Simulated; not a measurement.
# CH3BClF: a spread of methods and bases, part 2 of 2

Gaussian basis; the settings change from run to run. The steps go on from the part before.

### 7 B3LYP5/def2-SVPD

Set apart from the defaults: relativity set to none.

File in.yaml:

```yaml
crystal:
  periodic: [false, false, false]
  atoms:
    - {symbol: F, position_ang: [-1.411693, 0.980643, 0.176961]}
    - {symbol: C, position_ang: [-0.072312, 0.653403, 0.197557]}
    - {symbol: B, position_ang: [0.277680, -0.800731, -0.233946]}
    - {symbol: Cl, position_ang: [-0.939686, -1.936129, -0.710080]}
    - {symbol: H, position_ang: [0.471867, 1.358023, -0.449549]}
    - {symbol: H, position_ang: [0.316659, 0.827431, 1.212340]}
    - {symbol: H, position_ang: [1.418682, -1.150741, -0.238983]}
basis:
  gaussian: {orbitals: def2-SVPD}
hamiltonian: {xc: {name: B3LYP5}, pseudopotentials: {relativity: none}}
```

Launch:

```sh
$ dft run in.yaml --threads 2 --pin off --events-out ev --progress --plain --max-ram 4352MiB
```

Output:

```text
Functional definition: B3LYP5
  name "B3LYP5"
  cite "Stephens, Devlin, Chabalowski & Frisch, J. Phys. Chem. 98, 11623 (1994) doi:10.1021/j100096a001"
  cite "Becke, Phys. Rev. A 38, 3098 (1988) doi:10.1103/PhysRevA.38.3098"
  cite "Lee, Yang & Parr, Phys. Rev. B 37, 785 (1988) doi:10.1103/PhysRevB.37.785"
  cite "Vosko, Wilk & Nusair, Can. J. Phys. 58, 1200 (1980) doi:10.1139/p80-159"
  parameter a0 = 0.2
  parameter ax = 0.72
  parameter ac = 0.81
  exchange = (1 - a0 - ax)*slater_x + ax*b88_x + a0*exact_x
  correlation = (1 - ac)*vwn5_c + ac*lyp_c
981 factors; their error is unknown
mean field evaluation 1: about -16989.5135 eV, gradient 3.2e1 eV
mean field evaluation 2: about -16989.0623 eV, gradient 3.6e1 eV
mean field evaluation 4: about -16991.8887 eV, gradient 1.9e0 eV
mean field evaluation 8: about -16991.8954 eV, gradient 2.5e-2 eV
mean field evaluation 16: about -16991.9561 eV, gradient 3.1e-5 eV
mean field -16991.95611698 eV, -624.4428697376 hartree, gradient 3.1e-5 eV, S^2 0.000000; 0 other end points of the search recorded, 0 dependent functions left out
reference -16991.95636358 eV, -624.4428788000 hartree; 20, 20 occupied and 94, 94 virtual orbitals, 981 factors
Total energy: -16991.95636358 eV, -624.4428788000 hartree
```

Wall time 1.6 s (2 threads of Arm Neoverse V1, shared host).

### 8 RPBE/6-31++G**

Set apart from the defaults: density fitting with def2-universal-jkfit.

in.yaml, as its differences from that of step 7:

```diff
@@ -11,3 +11,3 @@
 basis:
-  gaussian: {orbitals: def2-SVPD}
-hamiltonian: {xc: {name: B3LYP5}, pseudopotentials: {relativity: none}}
+  gaussian: {orbitals: "6-31++G**", fitting: {mean_field: def2-universal-jkfit}}
+hamiltonian: {xc: {name: RPBE}}
```

The command is unchanged.

Output:

```text
Functional definition: RPBE
  name "RPBE"
  cite "Hammer, Hansen & Nørskov, Phys. Rev. B 59, 7413 (1999) doi:10.1103/PhysRevB.59.7413"
  cite "Perdew, Burke & Ernzerhof, Phys. Rev. Lett. 77, 3865 (1996) doi:10.1103/PhysRevLett.77.3865"
  parameter kappa = 0.804
  parameter beta = 0.06672455060314922
  exchange = rpbe_x(kappa = kappa, mu = beta*pi^2/3)
  correlation = pbe_c(beta = beta)
409 factors; integrals over basis functions are off by at most 2.4e-1 eV
mean field evaluation 1: about -16994.0532 eV, gradient 5.0e1 eV
mean field evaluation 2: about -16986.6496 eV, gradient 7.1e1 eV
mean field evaluation 4: about -17000.7163 eV, gradient 3.0e0 eV
mean field evaluation 8: about -17000.7374 eV, gradient 9.3e-2 eV
mean field -17000.73745024 eV, -624.7655777827 hartree, gradient 2.1e-5 eV, S^2 0.000000; 0 other end points of the search recorded, 0 dependent functions left out
reference -17000.73752201 eV, -624.7655804202 hartree; 20, 20 occupied and 78, 78 virtual orbitals, 409 factors
Total energy: -17000.73752201 eV, -624.7655804202 hartree
```

Wall time 1 s (2 threads of Arm Neoverse V1, shared host).

### 9 BLYP/ANO-RCC-VTZP

Set apart from the defaults: unrestricted orbitals, atoms shaken by 0.08 Å, D3(BJ) with three-body dispersion, high accuracy.

File in.yaml:

```yaml
crystal:
  periodic: [false, false, false]
  atoms:
    - {symbol: F, position_ang: [-1.430652, 0.985784, 0.135784]}
    - {symbol: C, position_ang: [-0.197377, 0.652884, 0.180040]}
    - {symbol: B, position_ang: [0.259073, -0.745206, -0.279412]}
    - {symbol: Cl, position_ang: [-0.937820, -1.971292, -0.707287]}
    - {symbol: H, position_ang: [0.331903, 1.441798, -0.446649]}
    - {symbol: H, position_ang: [0.473113, 0.642919, 1.248554]}
    - {symbol: H, position_ang: [1.430215, -1.067142, -0.132997]}
basis:
  gaussian: {orbitals: ANO-RCC-VTZP}
magnetization: {spin_polarized: true, initial_magnetization: 0}
hamiltonian: {xc: {name: BLYP}, dispersion: d3bjatm}
accuracy: high
output: {forces: true}
```

Same command.

Output:

```text
Functional definition: BLYP
  name "BLYP"
  cite "Becke, Phys. Rev. A 38, 3098 (1988) doi:10.1103/PhysRevA.38.3098"
  cite "Lee, Yang & Parr, Phys. Rev. B 37, 785 (1988) doi:10.1103/PhysRevB.37.785"
  parameter beta = 0.0042
  parameter a = 0.04918
  parameter b = 0.132
  parameter c = 0.2533
  parameter d = 0.349
  exchange = b88_x(beta = beta)
  correlation = lyp_c(a = a, b = b, c = c, d = d)
3158 factors; integrals over basis functions are off by at most 3.6e-9 eV
mean field evaluation 1: about -17039.4166 eV, gradient 3.4e1 eV
mean field evaluation 2: about -17031.0181 eV, gradient 5.2e1 eV
mean field evaluation 4: about -17044.7814 eV, gradient 3.2e0 eV
mean field evaluation 8: about -17044.8170 eV, gradient 8.3e-2 eV
mean field evaluation 16: about -17044.8170 eV, gradient 1.7e-5 eV
mean field -17044.81700275 eV, -626.3854714590 hartree, gradient 8.2e-8 eV, S^2 0.000000; 0 other end points of the search recorded, 0 dependent functions left out
the calculation of the forces begins
reference -17044.81705941 eV, -626.3854735412 hartree; 20, 20 occupied and 146, 146 virtual orbitals, 3158 factors
Total energy: -17045.06476449 eV, -626.3945765350 hartree
Relativity: scalar
Atom 0 at    -1.430652     0.985784     0.135784 Å, force    -4.804215     0.906988     0.922064 eV/Å
Atom 1 at    -0.197377     0.652884     0.180040 Å, force     6.662867    -0.199297     0.165024 eV/Å
Atom 2 at     0.259073    -0.745206    -0.279412 Å, force     0.302056    -0.819576     0.379262 eV/Å
Atom 3 at    -0.937820    -1.971292    -0.707287 Å, force     0.143999    -0.040349    -0.101545 eV/Å
Atom 4 at     0.331903     1.441798    -0.446649 Å, force     0.352047    -0.612044     0.660895 eV/Å
Atom 5 at     0.473113     0.642919     1.248554 Å, force    -2.054480     0.545997    -1.624489 eV/Å
Atom 6 at     1.430215    -1.067142    -0.132997 Å, force    -0.602273     0.218280    -0.401211 eV/Å
Dipole moment:     0.286473     0.149635     0.048754 e Å
```

It took 2.2 min on 2 threads of Arm Neoverse V1, shared host; peak memory 0.83 GiB.

Largest force 6.668 eV/Å, dipole 1.57 D, ⟨S²⟩ 0.000.

### 10 SVWN5/def2-SVP

This run has charge -1, multiplicity 2.

File in.yaml:

```yaml
crystal:
  periodic: [false, false, false]
  atoms:
    - {symbol: F, position_ang: [-1.411693, 0.980643, 0.176961]}
    - {symbol: C, position_ang: [-0.072312, 0.653403, 0.197557]}
    - {symbol: B, position_ang: [0.277680, -0.800731, -0.233946]}
    - {symbol: Cl, position_ang: [-0.939686, -1.936129, -0.710080]}
    - {symbol: H, position_ang: [0.471867, 1.358023, -0.449549]}
    - {symbol: H, position_ang: [0.316659, 0.827431, 1.212340]}
    - {symbol: H, position_ang: [1.418682, -1.150741, -0.238983]}
basis:
  gaussian: {orbitals: def2-SVP}
total_charge: -1
magnetization: {spin_polarized: true, initial_magnetization: 1}
hamiltonian: {xc: {name: SVWN5}}
output: {forces: true}
```

Launched as before.

Output:

```text
Functional definition: SVWN5
  name "SVWN5"
  cite "Dirac, Proc. Camb. Phil. Soc. 26, 376 (1930) doi:10.1017/S0305004100016108"
  cite "Slater, Phys. Rev. 81, 385 (1951) doi:10.1103/PhysRev.81.385"
  cite "Vosko, Wilk & Nusair, Can. J. Phys. 58, 1200 (1980) doi:10.1139/p80-159"
  exchange = slater_x
  correlation = vwn5_c
829 factors; their error is unknown
mean field evaluation 1: about -16912.6439 eV, gradient 3.6e1 eV
mean field evaluation 2: about -16903.7464 eV, gradient 5.8e1 eV
mean field evaluation 4: about -16918.5341 eV, gradient 2.4e0 eV
mean field evaluation 8: about -16918.5619 eV, gradient 4.1e-2 eV
mean field evaluation 16: about -16918.5218 eV, gradient 5.4e-5 eV
mean field -16918.52176773 eV, -621.7442071782 hartree, gradient 5.4e-5 eV, S^2 0.751608; 1 other end points of the search recorded, 0 dependent functions left out
the calculation of the forces begins
reference -16918.52179342 eV, -621.7442081221 hartree; 21, 20 occupied and 54, 55 virtual orbitals, 829 factors
Total energy: -16918.52179342 eV, -621.7442081221 hartree
Atom 0 at    -1.411693     0.980643     0.176961 Å, force    -0.317874     0.145587     0.016685 eV/Å
Atom 1 at    -0.072312     0.653403     0.197557 Å, force    -0.257571    -0.428168    -0.160441 eV/Å
Atom 2 at     0.277680    -0.800731    -0.233946 Å, force     0.879274     0.719227     0.311452 eV/Å
Atom 3 at    -0.939686    -1.936129    -0.710080 Å, force    -1.723635    -1.532187    -0.650091 eV/Å
Atom 4 at     0.471867     1.358023    -0.449549 Å, force     0.311094     0.872715    -0.400658 eV/Å
Atom 5 at     0.316659     0.827431     1.212340 Å, force     0.192104     0.465603     0.874807 eV/Å
Atom 6 at     1.418682    -1.150741    -0.238983 Å, force     0.916608    -0.242777     0.008245 eV/Å
Dipole moment:    -0.390101     0.225323     0.035527 e Å
```

Wall time 1.1 s (2 threads of Arm Neoverse V1, shared host).

Largest force 2.396 eV/Å, ⟨S²⟩ 0.752.

### 11 All runs side by side

```tsv
level	charge	multiplicity	geometry	functions	energy (eV)	time
wB97X-V/6-31G	0	1	relaxed	46	-16996.802	6 s
wB97/def2-SVPD	0	1	scaled	114	-16994.533	2 s
PBE0/def2-TZVPP	0	1	relaxed	177	-16995.650	2.4 s
B3LYP/def2-TZVPP	0	1	relaxed	177	-17005.393	1.8 s
PBE-QIDH/pcseg-2	0	1	shaken	166	-16991.429	6.5 s
B3LYP5/def2-SVPD	0	1	relaxed	114	-16991.956	1.6 s
RPBE/6-31++G**	0	1	relaxed	98	-17000.738	1 s
BLYP/ANO-RCC-VTZP	0	1	shaken	166	-17045.065	2.2 min
SVWN5/def2-SVP	-1	2	relaxed	75	-16918.522	1.1 s
```

### 12 Summary of results

The summary covers parts 1 to 2.

```
                                         quantity                       value
                                             runs                           9
                                         quickest         RPBE/6-31++G**, 1 s
                                          slowest  BLYP/ANO-RCC-VTZP, 2.2 min
spread of total energies, same state and geometry                     13.4 eV
```

**Reading.** Run time spans a factor of 134, from RPBE/6-31++G** to BLYP/ANO-RCC-VTZP. The jobs differ in tasks and options as well as level. The totals spread over 13 eV; they can't be compared across methods or bases. At the PBE0-D4/def2-TZVP geometry and in the same state, runs without warnings or point charges leave forces up to 2.02 eV/Å (wB97X-V/6-31G), against 10.2 eV/Å where the atoms were moved.
